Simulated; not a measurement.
# Si2Ge2H10: one molecule under many settings

Aim: run Si2Ge2H10 under a spread of inputs, and see what each costs and gives.

Computed with an electronic-structure code, Gaussian basis. Level: the settings change from run to run.

### 1 The geometry

The geometry comes from an earlier relaxation with PBE0-D4 in a triple-zeta def2 set; it is a stationary point, not always the lowest conformer.

SMILES `[GeH3][SiH2][SiH2][GeH3]`, 14 atoms, charge 0, spin multiplicity 1.

Atoms are counted from 1 here; the program's logs count them from 0.

Bond lengths: Ge1–Si2 2.380 Å, Ge1–H5 1.538 Å, Ge1–H6 1.538 Å, Ge1–H7 1.538 Å, Si2–Si3 2.335 Å, Si2–H8 1.490 Å, Si2–H9 1.490 Å, Si3–Ge4 2.380 Å, Si3–H10 1.490 Å, Si3–H11 1.490 Å, Ge4–H12 1.538 Å, Ge4–H13 1.538 Å, Ge4–H14 1.538 Å. Angles: Si2–Ge1–H5 110.1°, Si2–Ge1–H6 111.2°, Si2–Ge1–H7 110.3°, H5–Ge1–H6 108.5°, H5–Ge1–H7 108.2°, H6–Ge1–H7 108.5°, Ge1–Si2–Si3 109.7°, Ge1–Si2–H8 109.0°, Ge1–Si2–H9 109.6°, Si3–Si2–H8 109.3°, Si3–Si2–H9 110.9°, H8–Si2–H9 108.3°, Si2–Si3–Ge4 109.7°, Si2–Si3–H10 110.9°, Si2–Si3–H11 109.3°, Ge4–Si3–H10 109.6°, Ge4–Si3–H11 109.0°, H10–Si3–H11 108.3° and more.

Coordinates:

```
Ge   -1.7554    0.7055    1.4466
Si   -0.1985   -1.0803    1.2159
Si    1.5828   -0.4032   -0.1342
Ge    0.7547    0.3673   -2.2286
H    -2.3522    1.0654    0.0755
H    -2.9054    0.3229    2.3934
H    -1.0554    1.9542    2.0092
H    -0.8837   -2.2407    0.5813
H     0.2831   -1.5007    2.5614
H     2.5381   -1.5245   -0.3562
H     2.3143    0.7081    0.5356
H    -0.0968   -0.7238   -2.8995
H    -0.1300    1.6084   -2.0217
H     1.9046    0.7414   -3.1788
```

### 2 RPA/ANO-RCC-VTZP

This run has correlated electrons set to all, high accuracy.

in.yaml reads:

```yaml
crystal:
  periodic: [false, false, false]
  atoms:
    - {symbol: Ge, position_ang: [-1.755415, 0.705480, 1.446587]}
    - {symbol: Si, position_ang: [-0.198511, -1.080256, 1.215943]}
    - {symbol: Si, position_ang: [1.582770, -0.403244, -0.134186]}
    - {symbol: Ge, position_ang: [0.754672, 0.367341, -2.228602]}
    - {symbol: H, position_ang: [-2.352214, 1.065411, 0.075494]}
    - {symbol: H, position_ang: [-2.905397, 0.322939, 2.393426]}
    - {symbol: H, position_ang: [-1.055416, 1.954175, 2.009184]}
    - {symbol: H, position_ang: [-0.883704, -2.240679, 0.581322]}
    - {symbol: H, position_ang: [0.283052, -1.500741, 2.561408]}
    - {symbol: H, position_ang: [2.538052, -1.524462, -0.356193]}
    - {symbol: H, position_ang: [2.314287, 0.708061, 0.535641]}
    - {symbol: H, position_ang: [-0.096831, -0.723821, -2.899488]}
    - {symbol: H, position_ang: [-0.129996, 1.608366, -2.021722]}
    - {symbol: H, position_ang: [1.904642, 0.741441, -3.178824]}
basis:
  gaussian: {orbitals: ANO-RCC-VTZP}
hamiltonian: {xc: {name: HF}}
correlation: {method: rpa, electrons: all}
accuracy: high
```

Command:

```console
> dft run in.yaml --threads 4 --pin off --events-out ev --progress --plain --max-ram 11315MiB
```

The program printed:

```text
Functional definition: HF
  name "HF"
  cite "Fock, Z. Phys. 61, 126 (1930) doi:10.1007/BF01340294"
  parent pbe
  exchange = exact_x
  correlation = 0
5636 factors; integrals over basis functions are off by at most 4.2e-9 eV
mean field evaluation 1: about -130044.5637 eV, gradient 1.9e1 eV
mean field evaluation 2: about -130044.6655 eV, gradient 1.9e1 eV
mean field evaluation 4: about -130046.7529 eV, gradient 5.0e0 eV
mean field evaluation 8: about -130046.7883 eV, gradient 1.7e-1 eV
mean field evaluation 16: about -130046.7884 eV, gradient 9.7e-9 eV
mean field -130046.78840644 eV, -4779.1313250573 hartree, gradient 9.7e-9 eV, S^2 0.000000; 0 other end points of the search recorded, 0 dependent functions left out
reference -130046.78840644 eV, -4779.1313250573 hartree; 51, 51 occupied and 243, 243 virtual orbitals, 5636 factors
Total energy: -130102.38989569 eV, -4781.1746420994 hartree
Relativity: scalar
```

It took 3.8 min on 4 threads of Arm Neoverse V2, shared host; peak memory 4.8 GiB.

### 3 B97M-V/x2c-TZVPPall

Options: relativity set to scalar, the search for lower states set to full.

in.yaml, as its differences from that of step 2:

```diff
@@ -18,5 +18,5 @@
 basis:
-  gaussian: {orbitals: ANO-RCC-VTZP}
-hamiltonian: {xc: {name: HF}}
-correlation: {method: rpa, electrons: all}
-accuracy: high
+  gaussian: {orbitals: x2c-TZVPPall}
+hamiltonian: {xc: {name: B97M-V}, pseudopotentials: {relativity: scalar}}
+scf: {lower_state_search: full}
+output: {forces: true}
```

Launched as before.

The program printed, shortened:

```text
Functional definition: B97M-V
  name "B97M-V"
  cite "Mardirossian & Head-Gordon, J. Chem. Phys. 142, 074111 (2015) doi:10.1063/1.4907719"
  cite "Becke, J. Chem. Phys. 107, 8554 (1997) doi:10.1063/1.475007"
  cite "Vydrov & Van Voorhis, J. Chem. Phys. 133, 244103 (2010) doi:10.1063/1.3521275"
  # Of w^i u^j: cxij and so on, Table III.
[...]
  gx(w, u) = cx00 + cx01*u + cx02*u^2 + (cx10 + cx11*u)*w
  gss(w, u) = css00 + css02*u^2 + css10*w + (css32*w^3 + css42*w^4)*u^2
  gos(w, u) = cos00 + cos01*u + cos03*u^3 + cos10*w + cos32*w^3*u^2
[...]
      + integral(e_c_pw_mod_opposite_spin*gos(b97_w_opposite, b97_u_opposite)) + vv10(b, c)
1954 factors; their error is unknown
[...]
mean field -130144.57198813 eV, -4782.7248054046 hartree, gradient 1.4e-5 eV, S^2 0.000000; 0 other end points of the search recorded, 0 dependent functions left out
[...]
Atom 4 at    -2.352214     1.065411     0.075494 Å, force     0.028826    -0.012443     0.084490 eV/Å
Atom 5 at    -2.905397     0.322939     2.393426 Å, force     0.062600     0.039560    -0.060675 eV/Å
Atom 6 at    -1.055416     1.954175     2.009184 Å, force    -0.052285    -0.067473    -0.035701 eV/Å
Atom 7 at    -0.883704    -2.240679     0.581322 Å, force     0.019707     0.023651     0.020942 eV/Å
Atom 8 at     0.283052    -1.500741     2.561408 Å, force    -0.019960     0.000037    -0.035019 eV/Å
Atom 9 at     2.538052    -1.524462    -0.356193 Å, force    -0.014152     0.036743     0.008243 eV/Å
Atom 10 at     2.314287     0.708061     0.535641 Å, force    -0.011981    -0.032008    -0.014822 eV/Å
Atom 11 at    -0.096831    -0.723821    -2.899488 Å, force     0.047186     0.073302     0.030853 eV/Å
Atom 12 at    -0.129996     1.608366    -2.021722 Å, force     0.049053    -0.072007    -0.023281 eV/Å
Atom 13 at     1.904642     0.741441    -3.178824 Å, force    -0.082257    -0.017798     0.045683 eV/Å
Dipole moment:     0.025316    -0.027018     0.019821 e Å
```

It took 21 s on 4 threads of Arm Neoverse V2, shared host; peak memory 0.74 GiB.

Largest force 0.096 eV/Å, dipole 0.20 D.

### 4 rPW86-PBE/def2-SVPD

Options: coordinates scaled by 1.25, a grid of angular degree 47.

in.yaml reads:

```yaml
crystal:
  periodic: [false, false, false]
  atoms:
    - {symbol: Ge, position_ang: [-2.194269, 0.881850, 1.808233]}
    - {symbol: Si, position_ang: [-0.248139, -1.350320, 1.519929]}
    - {symbol: Si, position_ang: [1.978462, -0.504055, -0.167732]}
    - {symbol: Ge, position_ang: [0.943340, 0.459176, -2.785752]}
    - {symbol: H, position_ang: [-2.940268, 1.331763, 0.094367]}
    - {symbol: H, position_ang: [-3.631747, 0.403674, 2.991783]}
    - {symbol: H, position_ang: [-1.319269, 2.442719, 2.511480]}
    - {symbol: H, position_ang: [-1.104630, -2.800849, 0.726652]}
    - {symbol: H, position_ang: [0.353815, -1.875926, 3.201760]}
    - {symbol: H, position_ang: [3.172565, -1.905577, -0.445242]}
    - {symbol: H, position_ang: [2.892859, 0.885076, 0.669551]}
    - {symbol: H, position_ang: [-0.121038, -0.904776, -3.624360]}
    - {symbol: H, position_ang: [-0.162495, 2.010457, -2.527152]}
    - {symbol: H, position_ang: [2.380802, 0.926802, -3.973530]}
basis:
  gaussian: {orbitals: def2-SVPD, final_grid: {core_spheres: 20, valence_spheres: 16, degree: 47}}
hamiltonian: {xc: {name: rPW86-PBE}}
output: {forces: true}
```

Launched as before.

The program printed, shortened:

```text
Functional definition: rPW86-PBE
  name "rPW86-PBE"
  cite "Murray, Lee & Langreth, J. Chem. Theory Comput. 5, 2754 (2009) doi:10.1021/ct900365q"
  cite "Perdew, Burke & Ernzerhof, Phys. Rev. Lett. 77, 3865 (1996) doi:10.1103/PhysRevLett.77.3865"
  parent pbe
[...]
1914 factors; their error is unknown
[...]
mean field -128988.12971253 eV, -4740.2263356409 hartree, gradient 8.4e-5 eV, S^2 0.000000; 0 other end points of the search recorded, 0 dependent functions left out
[...]
reference -128988.12990188 eV, -4740.2263425994 hartree; 51, 51 occupied and 153, 153 virtual orbitals, 1914 factors
Total energy: -128988.12990188 eV, -4740.2263425994 hartree
Atom 0 at    -2.194269     0.881850     1.808233 Å, force    -0.515321     0.646499     0.047167 eV/Å
Atom 1 at    -0.248139    -1.350320     1.519929 Å, force    -0.121900    -0.941399     0.353982 eV/Å
[...]
Atom 4 at    -2.940268     1.331763     0.094367 Å, force     0.961662    -0.571486     2.234838 eV/Å
Atom 5 at    -3.631747     0.403674     2.991783 Å, force     1.850552     0.636282    -1.531854 eV/Å
Atom 6 at    -1.319269     2.442719     2.511480 Å, force    -1.157381    -2.023981    -0.914623 eV/Å
Atom 7 at    -1.104630    -2.800849     0.726652 Å, force     1.245060     2.069974     1.173851 eV/Å
Atom 8 at     0.353815    -1.875926     3.201760 Å, force    -0.868226     0.718020    -2.415036 eV/Å
Atom 9 at     3.172565    -1.905577    -0.445242 Å, force    -1.684970     2.021734     0.418602 eV/Å
Atom 10 at     2.892859     0.885076     0.669551 Å, force    -1.287645    -2.025453    -1.205122 eV/Å
Atom 11 at    -0.121038    -0.904776    -3.624360 Å, force     1.385040     1.787907     1.075992 eV/Å
Atom 12 at    -0.162495     2.010457    -2.527152 Å, force     1.433234    -2.016734    -0.352790 eV/Å
Atom 13 at     2.380802     0.926802    -3.973530 Å, force    -1.871208    -0.600377     1.521199 eV/Å
Dipole moment:     0.062863    -0.067229     0.049139 e Å
```

It took 6.5 s on 4 threads of Arm Neoverse V2, shared host; peak memory 0.36 GiB.

Largest force 2.686 eV/Å, dipole 0.50 D.

### 5 wB97/def2-TZVPD

Options: a point charge of 2.00 e beside it, high accuracy.

in.yaml reads:

```yaml
crystal:
  periodic: [false, false, false]
  atoms:
    - {symbol: Ge, position_ang: [-1.755415, 0.705480, 1.446587]}
    - {symbol: Si, position_ang: [-0.198511, -1.080256, 1.215943]}
    - {symbol: Si, position_ang: [1.582770, -0.403244, -0.134186]}
    - {symbol: Ge, position_ang: [0.754672, 0.367341, -2.228602]}
    - {symbol: H, position_ang: [-2.352214, 1.065411, 0.075494]}
    - {symbol: H, position_ang: [-2.905397, 0.322939, 2.393426]}
    - {symbol: H, position_ang: [-1.055416, 1.954175, 2.009184]}
    - {symbol: H, position_ang: [-0.883704, -2.240679, 0.581322]}
    - {symbol: H, position_ang: [0.283052, -1.500741, 2.561408]}
    - {symbol: H, position_ang: [2.538052, -1.524462, -0.356193]}
    - {symbol: H, position_ang: [2.314287, 0.708061, 0.535641]}
    - {symbol: H, position_ang: [-0.096831, -0.723821, -2.899488]}
    - {symbol: H, position_ang: [-0.129996, 1.608366, -2.021722]}
    - {symbol: H, position_ang: [1.904642, 0.741441, -3.178824]}
basis:
  gaussian: {orbitals: def2-TZVPD, point_charges: [{charge: 2.00, position_ang: [6.682, 0.963, -0.994]}]}
hamiltonian: {xc: {name: wB97}}
accuracy: high
output: {forces: true}
```

Same command.

The program printed, shortened:

```text
Functional definition: wB97
  name "wB97"
  cite "Chai & Head-Gordon, J. Chem. Phys. 128, 084106 (2008) doi:10.1063/1.2834918"
  cite "Becke, J. Chem. Phys. 107, 8554 (1997) doi:10.1063/1.475007"
[...]
  # The coefficients of nought are those of the uniform gas.
[...]
      + integral(e_c_pw_opposite_spin*poly(b97_u_opposite, 1, cos1, cos2, cos3, cos4))
4845 factors; integrals over basis functions are off by at most 4.6e-9 eV
1320 factors; integrals over basis functions are off by at most 1.5e-8 eV
[...]
mean field -128963.45298865 eV, -4739.3194827650 hartree, gradient 7.2e-8 eV, S^2 0.000000; 0 other end points of the search recorded, 0 dependent functions left out
[...]
reference -128963.45298673 eV, -4739.3194826941 hartree; 51, 51 occupied and 233, 233 virtual orbitals, 4845 factors
Total energy: -128963.45298673 eV, -4739.3194826941 hartree
[...]
Atom 4 at    -2.352214     1.065411     0.075494 Å, force     0.117404    -0.056428     0.061343 eV/Å
Atom 5 at    -2.905397     0.322939     2.393426 Å, force     0.220150    -0.040152    -0.121637 eV/Å
Atom 6 at    -1.055416     1.954175     2.009184 Å, force     0.024235    -0.106422    -0.057601 eV/Å
Atom 7 at    -0.883704    -2.240679     0.581322 Å, force     0.191828     0.100479    -0.067655 eV/Å
Atom 8 at     0.283052    -1.500741     2.561408 Å, force     0.106996     0.053938    -0.155739 eV/Å
Atom 9 at     2.538052    -1.524462    -0.356193 Å, force     0.279668     0.042282    -0.027487 eV/Å
Atom 10 at     2.314287     0.708061     0.535641 Å, force     0.317726     0.118183     0.022395 eV/Å
Atom 11 at    -0.096831    -0.723821    -2.899488 Å, force     0.204530     0.097074     0.104726 eV/Å
Atom 12 at    -0.129996     1.608366    -2.021722 Å, force     0.183902    -0.099535     0.025597 eV/Å
Atom 13 at     1.904642     0.741441    -3.178824 Å, force     0.109406     0.025207    -0.008587 eV/Å
Dipole moment:    -0.868456    -0.140966     0.185582 e Å
```

It took 75 s on 4 threads of Arm Neoverse V2, shared host; peak memory 3.4 GiB.

Largest force 0.516 eV/Å, dipole 4.32 D.

### 6 BLYP/def2-TZVPP

Options: coordinates scaled by 0.96, D3(BJ) with three-body dispersion, the search for lower states set to light.

in.yaml reads:

```yaml
crystal:
  periodic: [false, false, false]
  atoms:
    - {symbol: Ge, position_ang: [-1.685198, 0.677261, 1.388723]}
    - {symbol: Si, position_ang: [-0.190571, -1.037046, 1.167305]}
    - {symbol: Si, position_ang: [1.519459, -0.387114, -0.128818]}
    - {symbol: Ge, position_ang: [0.724485, 0.352647, -2.139458]}
    - {symbol: H, position_ang: [-2.258126, 1.022794, 0.072474]}
    - {symbol: H, position_ang: [-2.789181, 0.310021, 2.297689]}
    - {symbol: H, position_ang: [-1.013199, 1.876008, 1.928817]}
    - {symbol: H, position_ang: [-0.848356, -2.151052, 0.558069]}
    - {symbol: H, position_ang: [0.271730, -1.440711, 2.458952]}
    - {symbol: H, position_ang: [2.436530, -1.463483, -0.341946]}
    - {symbol: H, position_ang: [2.221716, 0.679739, 0.514215]}
    - {symbol: H, position_ang: [-0.092957, -0.694868, -2.783509]}
    - {symbol: H, position_ang: [-0.124796, 1.544031, -1.940853]}
    - {symbol: H, position_ang: [1.828456, 0.711784, -3.051671]}
basis:
  gaussian: {orbitals: def2-TZVPP}
hamiltonian: {xc: {name: BLYP}, dispersion: d3bjatm}
scf: {lower_state_search: light}
output: {forces: true}
```

The command is unchanged.

The program printed, shortened:

```text
Functional definition: BLYP
  name "BLYP"
  cite "Becke, Phys. Rev. A 38, 3098 (1988) doi:10.1103/PhysRevA.38.3098"
  cite "Lee, Yang & Parr, Phys. Rev. B 37, 785 (1988) doi:10.1103/PhysRevB.37.785"
[...]
1882 factors; their error is unknown
[...]
mean field -128956.54318900 eV, -4739.0655523112 hartree, gradient 3.1e-5 eV, S^2 0.000000; 0 other end points of the search recorded, 0 dependent functions left out
[...]
reference -128956.54365515 eV, -4739.0655694419 hartree; 51, 51 occupied and 269, 269 virtual orbitals, 1882 factors
Total energy: -128957.41888577 eV, -4739.0977335740 hartree
Atom 0 at    -1.685198     0.677261     1.388723 Å, force    -0.010387    -0.056688     0.025019 eV/Å
Atom 1 at    -0.190571    -1.037046     1.167305 Å, force     0.070342    -0.100966     0.066944 eV/Å
[...]
Atom 4 at    -2.258126     1.022794     0.072474 Å, force    -0.512661     0.320230    -1.141361 eV/Å
Atom 5 at    -2.789181     0.310021     2.297689 Å, force    -0.991066    -0.295323     0.802009 eV/Å
Atom 6 at    -1.013199     1.876008     1.928817 Å, force     0.575336     1.071205     0.471626 eV/Å
Atom 7 at    -0.848356    -2.151052     0.558069 Å, force    -0.557306    -0.956149    -0.512872 eV/Å
Atom 8 at     0.271730    -1.440711     2.458952 Å, force     0.380344    -0.360916     1.106249 eV/Å
Atom 9 at     2.436530    -1.463483    -0.341946 Å, force     0.801729    -0.907260    -0.182083 eV/Å
Atom 10 at     2.221716     0.679739     0.514215 Å, force     0.606469     0.903977     0.550494 eV/Å
Atom 11 at    -0.092957    -0.694868    -2.783509 Å, force    -0.729441    -0.909866    -0.583827 eV/Å
Atom 12 at    -0.124796     1.544031    -1.940853 Å, force    -0.748318     1.041988     0.150684 eV/Å
Atom 13 at     1.828456     0.711784    -3.051671 Å, force     0.956507     0.325428    -0.831656 eV/Å
Dipole moment:     0.027272    -0.029136     0.021346 e Å
```

Wall time 4.7 s (4 threads of Arm Neoverse V2, shared host); peak memory 0.59 GiB.

Largest force 1.309 eV/Å, dipole 0.22 D.

### 7 SPW92/aug-pcseg-2

Set apart from the defaults: multiplicity 3.

in.yaml reads:

```yaml
crystal:
  periodic: [false, false, false]
  atoms:
    - {symbol: Ge, position_ang: [-1.755415, 0.705480, 1.446587]}
    - {symbol: Si, position_ang: [-0.198511, -1.080256, 1.215943]}
    - {symbol: Si, position_ang: [1.582770, -0.403244, -0.134186]}
    - {symbol: Ge, position_ang: [0.754672, 0.367341, -2.228602]}
    - {symbol: H, position_ang: [-2.352214, 1.065411, 0.075494]}
    - {symbol: H, position_ang: [-2.905397, 0.322939, 2.393426]}
    - {symbol: H, position_ang: [-1.055416, 1.954175, 2.009184]}
    - {symbol: H, position_ang: [-0.883704, -2.240679, 0.581322]}
    - {symbol: H, position_ang: [0.283052, -1.500741, 2.561408]}
    - {symbol: H, position_ang: [2.538052, -1.524462, -0.356193]}
    - {symbol: H, position_ang: [2.314287, 0.708061, 0.535641]}
    - {symbol: H, position_ang: [-0.096831, -0.723821, -2.899488]}
    - {symbol: H, position_ang: [-0.129996, 1.608366, -2.021722]}
    - {symbol: H, position_ang: [1.904642, 0.741441, -3.178824]}
basis:
  gaussian: {orbitals: aug-pcseg-2}
magnetization: {spin_polarized: true, initial_magnetization: 2}
hamiltonian: {xc: {name: SPW92}}
output: {forces: true}
```

Same command.

The program printed, shortened:

```text
Functional definition: SPW92
  name "SPW92"
  cite "Dirac, Proc. Camb. Phil. Soc. 26, 376 (1930) doi:10.1017/S0305004100016108"
  cite "Slater, Phys. Rev. 81, 385 (1951) doi:10.1103/PhysRev.81.385"
  cite "Perdew & Wang, Phys. Rev. B 45, 13244 (1992) doi:10.1103/PhysRevB.45.13244"
[...]
2148 factors; their error is unknown
[...]
mean field -128715.82158167 eV, -4730.2191964088 hartree, gradient 8.9e-6 eV, S^2 2.002334; 10 other end points of the search recorded, 0 dependent functions left out
[...]
reference -128715.82167613 eV, -4730.2191998803 hartree; 52, 50 occupied and 396, 398 virtual orbitals, 2148 factors
Total energy: -128715.82167613 eV, -4730.2191998803 hartree
Atom 0 at    -1.755415     0.705480     1.446587 Å, force     0.036530     0.731476    -0.319108 eV/Å
Atom 1 at    -0.198511    -1.080256     1.215943 Å, force    -0.018828    -0.352135    -0.335450 eV/Å
[...]
Atom 4 at    -2.352214     1.065411     0.075494 Å, force     0.110167    -0.083045    -0.063726 eV/Å
Atom 5 at    -2.905397     0.322939     2.393426 Å, force    -0.462205    -0.269406     0.517652 eV/Å
Atom 6 at    -1.055416     1.954175     2.009184 Å, force     0.095708     0.035200    -0.012178 eV/Å
Atom 7 at    -0.883704    -2.240679     0.581322 Å, force     0.050496    -0.103273    -0.123358 eV/Å
Atom 8 at     0.283052    -1.500741     2.561408 Å, force     0.028858    -0.018793     0.455923 eV/Å
Atom 9 at     2.538052    -1.524462    -0.356193 Å, force     0.266528    -0.296799    -0.226633 eV/Å
Atom 10 at     2.314287     0.708061     0.535641 Å, force    -0.002844     0.051847     0.160942 eV/Å
Atom 11 at    -0.096831    -0.723821    -2.899488 Å, force    -0.059983    -0.071421     0.039880 eV/Å
Atom 12 at    -0.129996     1.608366    -2.021722 Å, force    -0.002128    -0.032849     0.148809 eV/Å
Atom 13 at     1.904642     0.741441    -3.178824 Å, force     0.628929     0.085084    -0.388409 eV/Å
Dipole moment:     0.082755    -0.088523     0.064291 e Å
```

Wall time 68 s (4 threads of Arm Neoverse V2, shared host); peak memory 3.7 GiB.

Largest force 0.799 eV/Å, dipole 0.66 D, ⟨S²⟩ 2.002.

### 8 B3LYP/STO-3G

This run has high accuracy.

in.yaml, as its differences from that of step 7:

```diff
@@ -18,5 +18,4 @@
 basis:
-  gaussian: {orbitals: aug-pcseg-2}
-magnetization: {spin_polarized: true, initial_magnetization: 2}
-hamiltonian: {xc: {name: SPW92}}
-output: {forces: true}
+  gaussian: {orbitals: STO-3G}
+hamiltonian: {xc: {name: B3LYP}}
+accuracy: high
```

Same command.

The program printed, shortened:

```text
Functional definition: B3LYP
  name "B3LYP"
  cite "Stephens, Devlin, Chabalowski & Frisch, J. Phys. Chem. 98, 11623 (1994) doi:10.1021/j100096a001"
  cite "Becke, Phys. Rev. A 38, 3098 (1988) doi:10.1103/PhysRevA.38.3098"
  cite "Lee, Yang & Parr, Phys. Rev. B 37, 785 (1988) doi:10.1103/PhysRevB.37.785"
  cite "Vosko, Wilk & Nusair, Can. J. Phys. 58, 1200 (1980) doi:10.1139/p80-159"
[...]
1128 factors; integrals over basis functions are off by at most 4.3e-9 eV
[...]
mean field -127469.97699141 eV, -4684.4352521807 hartree, gradient 3.5e-8 eV, S^2 0.000000; 0 other end points of the search recorded, 0 dependent functions left out
reference -127469.97703448 eV, -4684.4352537634 hartree; 51, 51 occupied and 13, 13 virtual orbitals, 1128 factors
Total energy: -127469.97703448 eV, -4684.4352537634 hartree
```

It took 2 s on 4 threads of Arm Neoverse V2, shared host; peak memory 0.26 GiB.

(Part 1 of 2 ends here.)
